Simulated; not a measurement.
# NbB2: a closer look at a trial structure

Aim: for this structure of NbB2, see whether it has a gap, which orbitals make up the states near it and how charge is shared, tighten the relaxation, test it by its phonons and get its elastic tensor.

Computed with an electronic-structure code (DFT PBE, scalar-relativistic, plane waves, PAW, unless a step's input says otherwise).

1 further run of the same task is left out (set aside as unsound or not needed).

**The experiment to reproduce.**

From “Evidence of unconventional superconductivity in the Ni-doped NbB2 system”, 2018, arxiv:1810.09976, for a powder of NbB2: lattice constant a 3.1125 ± 0.0005 Å; lattice constant c 3.2653 ± 0.0004 Å.

The runs below are set against these values where they give the same quantity.

### 1 The structure to begin with

The structure is hexagonal, space group P6/mmm (No. 191). Conventional cell: a = 3.109 Å, b = 3.109 Å, c = 3.328 Å, α = 90.00°, β = 90.00°, γ = 120.00°. Nb (site symmetry 6/mmm) has 12 B at 2.45 Å as nearest neighbours. B (site symmetry -6m2) is surrounded by 3 B at 1.79 Å and 6 Nb at 2.45 Å.

As a file:

```xyz
3
Lattice="3.1088 0.0000 0.0000 -1.5544 2.6923 0.0000 0.0000 0.0000 3.3275" Properties=species:S:1:pos:R:3 pbc="T T T"
Nb    0.0000    0.0000    1.6638
B     0.0000    1.7949    0.0000
B     1.5544    0.8974    0.0000
```

It is the end of an earlier relaxation with the same method, from a database cell with other species swapped in; it is a trial structure. At a tolerance of 0.05 Å it has space group P6/mmm (No. 191); it has 9.28 Å³/atom, an uncorrected energy of -0.73 eV/atom over the elements.

### 2 Static run: bands, density of states and charges

Input file input.yaml:

```yaml
crystal:
  lattice:
    - [3.1087978407, 0.0, 0.0]
    - [-1.5543989204, 2.6922979053, 0.0]
    - [0.0, 0.0, 3.32752614]
  atoms:
    - { symbol: Nb, position: [0.0, 0.0, 0.5] }
    - { symbol: B, position: [0.3333333333, 0.6666666667, 0.0] }
    - { symbol: B, position: [0.6666666667, 0.3333333333, 0.0] }
basis:
  ecutwfc: 420
kpoints:
  mp_grid: { grid: [18, 18, 14] }
  band_path:
    path:
      - [[0.0, 0.0, 0.0], [0.5, 0.0, 0.0], [0.33333333, 0.33333333, 0.0], [0.0, 0.0, 0.0], [0.0, 0.0, 0.5], [0.5, 0.0, 0.5], [0.33333333, 0.33333333, 0.5], [0.0, 0.0, 0.5]]
      - [[0.5, 0.0, 0.5], [0.5, 0.0, 0.0]]
      - [[0.33333333, 0.33333333, 0.5], [0.33333333, 0.33333333, 0.0]]
    npoints: 14
hamiltonian:
  xc: pbe
scf:
  occupations: { method: gaussian, width: 0.1 }
  n_extra_bands: 7
output:
  forces: true
  stress: true
  eigenvalues: true
  populations: true
  dos: { projected: true, de: 0.02, nscf_kmesh: { grid: [22, 22, 17] } }
  bader: true
```

Run with:

```sh
> dft run input.yaml --threads 1 --pin off --max-ram 2048MiB --backend cpu --events-out ev --progress --plain --runs-dir out
```

The program printed:

```text
Warning: RAYON_NUM_THREADS=1 ignored (pool sized by the plan → 1); use --threads N
scf.n_extra_bands = 7 over 10 filled bands (N_el = 19.0): the run solves 17 bands
Engine: dft, aarch64-unknown-linux-gnu
Pseudopotentials: kind: paw
Pseudopotential: Nb, paw, valence charge 13, recommended cutoff 420 eV (normal), Nb.paw
Pseudopotential: B, paw, valence charge 3, recommended cutoff 420 eV (normal), B.paw
Functional definition: PBE
  parameter kappa = 0.804
  parameter beta = 0.06672455060314922
  exchange = pbe_x(kappa = kappa, mu = beta*pi^2/3)
  correlation = pbe_c(beta = beta)
Crystal: 3 atoms, lattice volume = 27.851 Å³
Basis set: ecut = 420 eV, 551 PW (Γ), exchange–correlation on 48×48×48 points (8 copies of the dense FFT grid, shifted against one another)
Bands: 17, of which v1, the nominal top of the filled ones, is band 10 counted from 1 (9 counted from 0)
Symmetry: 24 space group operations
Space group: P6/mmm (ITA 191), of the structure as read, at distance tolerance 3.0e-5 Å
k-points: 296 of 4536
Non-local potential: Nb, projectors of the file, l = 0: 3, l = 1: 2, l = 2: 2, l = 3: 1
Non-local potential: B, projectors of the file, l = 0: 2, l = 1: 2, l = 2: 1
PAW form: soft (Blöchl's): semilocal exchange-correlation on the pseudo side does not see the compensation charge
PAW one-centre angular grid: Nb, 590 points (default); XC on 64 Gauss nodes
PAW one-centre angular grid: B, 110 points (default); XC on 64 Gauss nodes
Initial density: superposition of atomic densities (neutral atoms: chi_scale 0, normalization atom), corrected by the library's trained network
Initial wavefunctions: pseudopotential atomic-orbital guess
Functional: x = pbe(κ = 0.804, μ = 0.2195149727645171), c = pbe(β = 0.06672455060314922)
SCF iter   1: F=—  HF=-4866.305766 eV  |F-HF|=—  |Δ(HF+E_count)|=         —  Δρ=1.47e-3  dr2=3.68e-4  ethr=1.77e-3  ⟨swp⟩=5.0  Hψ=25960  notcnv=0  defer=20
preconditioner: auto → none  [metal: Δε(μ)=0.013 eV  Ē_g=11.580 eV  σ=0.100 eV  W_gap=0.07  n_scr=8 (ndim 8)  ℏωp=23.3 eV  f_vac=0.000  D(μ)=1.27/eV (n_scr^D=8)  sad-step TF]
SCF iter   2: F=—  HF=-4866.305504 eV  |F-HF|=—  |Δ(HF+E_count)|=   2.62e-4  Δρ=8.78e-4  dr2=1.66e-4  ethr=1.94e-6  ⟨swp⟩=1.9  Hψ=8133  notcnv=0  defer=35
SCF iter   3: F=—  HF=-4866.305504 eV  |F-HF|=—  |Δ(HF+E_count)|=   1.73e-7  Δρ=1.92e-4  dr2=6.40e-6  ethr=8.75e-7  ⟨swp⟩=2.7  Hψ=6919  notcnv=0  defer=35
SCF iter   4: F=—  HF=-4866.305502 eV  |F-HF|=—  |Δ(HF+E_count)|=   1.69e-6  Δρ=5.34e-5  dr2=7.77e-7  ethr=3.37e-8  ⟨swp⟩=2.2  Hψ=7019  notcnv=0  defer=35
iter 5 did not close the SCF: its close was put off for the readings that it lacked (scf_convergence_deferred on its scf_iter line)
SCF iter   5: F=-4866.305502 eV  HF=-4866.305502 eV  |F-HF|=2.10e-9  |Δ(HF+E_count)|=   1.94e-7  Δρ=6.56e-6  dr2=5.45e-9  ethr=4.09e-9  ⟨swp⟩=2.3  Hψ=5788  notcnv=0  defer=35
SCF iter   6: F=-4866.305502 eV  HF=-4866.305502 eV  |F-HF|=3.11e-10  |Δ(HF+E_count)|=  2.16e-10  Δρ=2.32e-6  dr2=5.31e-10  ethr=2.87e-11  ⟨swp⟩=3.6  Hψ=18233  notcnv=0
SCF 1 converged in 6 iterations: F = -4866.305502 eV  dr2 = 5.31e-10
NSCF: frozen V_eff on 129 k-points
NSCF: frozen V_eff on 468 k-points
SCF converged after 6 iterations
Free energy (F): -4866.305502 eV
Harris-Foulkes:  -4866.305502 eV  (|F-HF|=3.11e-10)
Internal energy: -4866.299130 eV  (E = F + TS)
E sigma→0 (E₀):  -4866.302316 eV
Entropy (-TS):   -0.006372 eV (-2.124 meV/atom)
Fermi energy:    18.360116 eV
--- Per-component energies (eV) ---
  E_band       = -21.292246
  E_kinetic    = 496.970914
  E_local      = -711.656102  (includes V_loc(G=0)·N_el)
  E_nonlocal   = 140.515718
  E_hartree    = 229.072702
  E_xc         = -242.482679
  E_vxc        = -292.908037  (∫ρ·V_xc dr)
  E_paw        = -3230.295335  (= ΣΔE_a)
  E_vpaw       = -112.359888  (= ΣTr[D̂ρ^β])
  E_aug_tail   = 0.000004  (compensation charges beyond the density's cutoff)
  E_ewald      = -1548.424351
  E_smearing   = -0.006372  (= −TS)
  E_closure    = -0.000000  (closes the sum)
  Σ components = -4866.305502   (vs F -4866.305502, Δ=0.00e0)
--- Forces (eV/Å), atoms counted from 1 ---
  atom   1  Nb    -0.00000000     0.00000000     0.00000000
  atom   2  B      0.00000000    -0.00000000    -0.00000000
  atom   3  B      0.00000000     0.00000000     0.00000000
  max |Σ_I F_I| component: 1.48e-16 eV/Å
--- Stress (GPa, compression-positive) ---
        0.006797       0.000000       0.000000
        0.000000       0.006797      -0.000000
        0.000000      -0.000000      -0.024371
  P = ⅓ Tr σ = -0.0036 GPa (-0.036 kbar)
--- Band table (eV; the first three rows and the last of 296) ---
  k-point 0: bands = ["-37.4166", "-13.6011", "-13.1641", "-13.1641", "4.0980", "14.0655", "14.0655", "14.1128", "15.1802", "19.5758", "19.5758", "21.4173", "21.4173", "22.6093", "22.6093", "22.6309", "25.9009"]
  k-point 1: bands = ["-37.4156", "-13.6189", "-13.1627", "-13.1627", "4.1791", "13.7214", "14.1222", "14.1222", "15.5293", "19.2487", "19.2487", "21.2383", "21.2383", "22.6292", "23.0605", "23.0605", "25.8807"]
  k-point 2: bands = ["-37.4126", "-13.6683", "-13.1588", "-13.1588", "4.4152", "12.9999", "14.2917", "14.2917", "16.1449", "18.5927", "18.5927", "20.7479", "20.7479", "22.6244", "24.0825", "24.0825", "25.8258"]
  k-point 295: bands = ["-37.2995", "-13.7552", "-13.6186", "-13.6186", "8.2228", "8.2228", "12.1813", "14.0492", "14.0492", "20.5246", "22.8570", "22.8570", "23.3269", "23.3269", "24.0653", "27.3654", "27.3654"]
--- Löwdin populations: 3 sites ---
  site symbol       q [e]
     0     Nb     12.3849
     1      B      3.2881
     2      B      3.2881
  spilling = 0.002053 (of n_electrons = 19.000000)
--- Bader charges: 3 sites ---
  site symbol  charge [e]  shift [e]
     0     Nb      1.3354     0.0010
     1      B     -0.6677     0.0005
     2      B     -0.6677     0.0005
  estimated error of the sums over rays = 6.7e-4 e
```

Wall time 35 s (1 thread of Arm Neoverse V1, shared host); peak memory 0.4 GiB.

Per atom:

| atom | Löwdin electrons | Bader charge (e) | Bader volume (Å³) |
| --- | --- | --- | --- |
| Nb1 | 12.38 | +1.34 | 11.7 |
| B2 | 3.29 | -0.67 | 8.1 |
| B3 | 3.29 | -0.67 | 8.1 |

From bands.tsv, the levels nearest the Fermi level at the path's corners, in eV from the Fermi level:

```tsv
point	band 6	band 7	band 8	band 9	band 10	band 11	band 12	band 13
Γ	-4.29	-4.29	-4.25	-3.18	1.22	1.22	3.06	3.06
M	-9.83	-5.18	-4.42	-4.25	0.30	1.69	2.51	3.10
K	-9.15	-8.45	-3.76	-3.76	0.02	0.02	1.06	7.20
Γ	-4.29	-4.29	-4.25	-3.18	1.22	1.22	3.06	3.06
A	-8.56	-1.98	-1.98	-1.75	-1.75	-1.17	-1.17	0.60
L	-8.19	-6.22	-5.77	-3.44	2.09	2.88	3.49	4.94
H	-10.14	-6.18	-4.31	-4.31	2.16	4.50	4.50	4.97
A	-8.56	-1.98	-1.98	-1.75	-1.75	-1.17	-1.17	0.60
L	-8.19	-6.22	-5.77	-3.44	2.09	2.88	3.49	4.94
M	-9.83	-5.18	-4.42	-4.25	0.30	1.69	2.51	3.10
H	-10.14	-6.18	-4.31	-4.31	2.16	4.50	4.50	4.97
K	-9.15	-8.45	-3.76	-3.76	0.02	0.02	1.06	7.20
```

States per cell in windows of 1 eV, from dos.tsv and pdos.tsv (zero at the Fermi level):

```csv
from,to,total,Nb 4d,B 2s,B 2p
-8,-7,0.64,0.15,0.08,0.36
-7,-6,1.10,0.26,0.06,0.72
-6,-5,1.26,0.40,0.04,0.76
-5,-4,2.19,0.89,0.03,1.20
-4,-3,1.23,0.69,0.01,0.50
-3,-2,0.47,0.34,0.00,0.12
-2,-1,0.33,0.26,0.00,0.07
-1,0,0.75,0.56,0.00,0.16
0,1,1.32,0.95,0.04,0.30
1,2,1.51,1.11,0.05,0.30
2,3,1.99,1.45,0.09,0.41
3,4,1.15,0.65,0.15,0.30
4,5,0.97,0.41,0.15,0.33
5,6,1.44,0.39,0.25,0.65
```

A further 11 or so states lie below the table's range.

### 3 Variant: ecutwfc 500 eV, hubbard.sites [{species: Nb, l: d, u_eff: 3.0}], hubbard.double_counting fll

Input file input.yaml:

```yaml
crystal:
  lattice:
    - [3.1087978407, 0.0, 0.0]
    - [-1.5543989204, 2.6922979053, 0.0]
    - [0.0, 0.0, 3.32752614]
  atoms:
    - { symbol: Nb, position: [0.0, 0.0, 0.5] }
    - { symbol: B, position: [0.3333333333, 0.6666666667, 0.0] }
    - { symbol: B, position: [0.6666666667, 0.3333333333, 0.0] }
basis:
  ecutwfc: "500 eV"
kpoints:
  mp_grid: { grid: [18, 18, 14] }
hamiltonian:
  xc: pbe
  hubbard: { sites: [{ species: Nb, l: d, u_eff: 3.0 }], double_counting: fll }
scf:
  occupations: { method: gaussian, width: 0.1 }
output:
  forces: true
  eigenvalues: true
  stress: true
```

Run with:

```sh
> dft run input.yaml --threads 1 --pin off --max-ram 2048MiB --backend cpu --events-out ev --progress --plain --runs-dir out
```

The program printed (excerpt; [...] marks lines left out):

```text
Warning: RAYON_NUM_THREADS=1 ignored (pool sized by the plan → 1); use --threads N
Nb: projections on atomic orbitals take those of the free atom [Ar 3d10] 4s2 4p6 4d4 5s1, of charge +0.00 (hamiltonian.pseudopotentials.projection_atoms); the dataset's partial waves leave at most 4.9e-6 of an orbital's norm unspanned inside its sphere
[...]
  atom   3  B     -0.00000000     0.00000000     0.00000000
[...]
--- Stress (GPa, compression-positive) ---
        0.277666       0.000000       0.000000
        0.000000       0.277666      -0.000000
        0.000000      -0.000000       2.047812
  P = ⅓ Tr σ = 0.8677 GPa (8.677 kbar)
--- Band table (eV; the first three rows and the last of 296) ---
  k-point 0: bands = ["-37.5581", "-13.7458", "-13.2869", "-13.2869", "4.1435", "14.1684", "14.1684", "14.3561", "15.2161", "19.7914", "19.7914", "21.5107", "21.5107", "22.6517"]
[...]
Occupation matrices written to <dir>
```

Run time: 14 s. Hardware: 1 thread of Arm Neoverse V1, shared host; peak memory 0.48 GiB.

| run | ending | energy change | pressure (GPa) | gap (eV) | force (eV/Å) | cycles | time |
| --- | --- | --- | --- | --- | --- | --- | --- |
| step 2 | converged | 0 | 0.0 | 0.00 | 0.00 | 6 | 35 s |
| variant | converged | +1.21 eV/atom (U changed: no physical gain or loss) | 0.9 | 0.00 | 0.00 | 8 | 14 s |

Changing the cutoff and Hubbard U moves the energy by +1.21 eV/atom, and the pressure goes from 0.0 to 0.9 GPa. The U term adds an energy of its own, so the shift says nothing about which run is better.

(Part 1 of 4 ends here.)
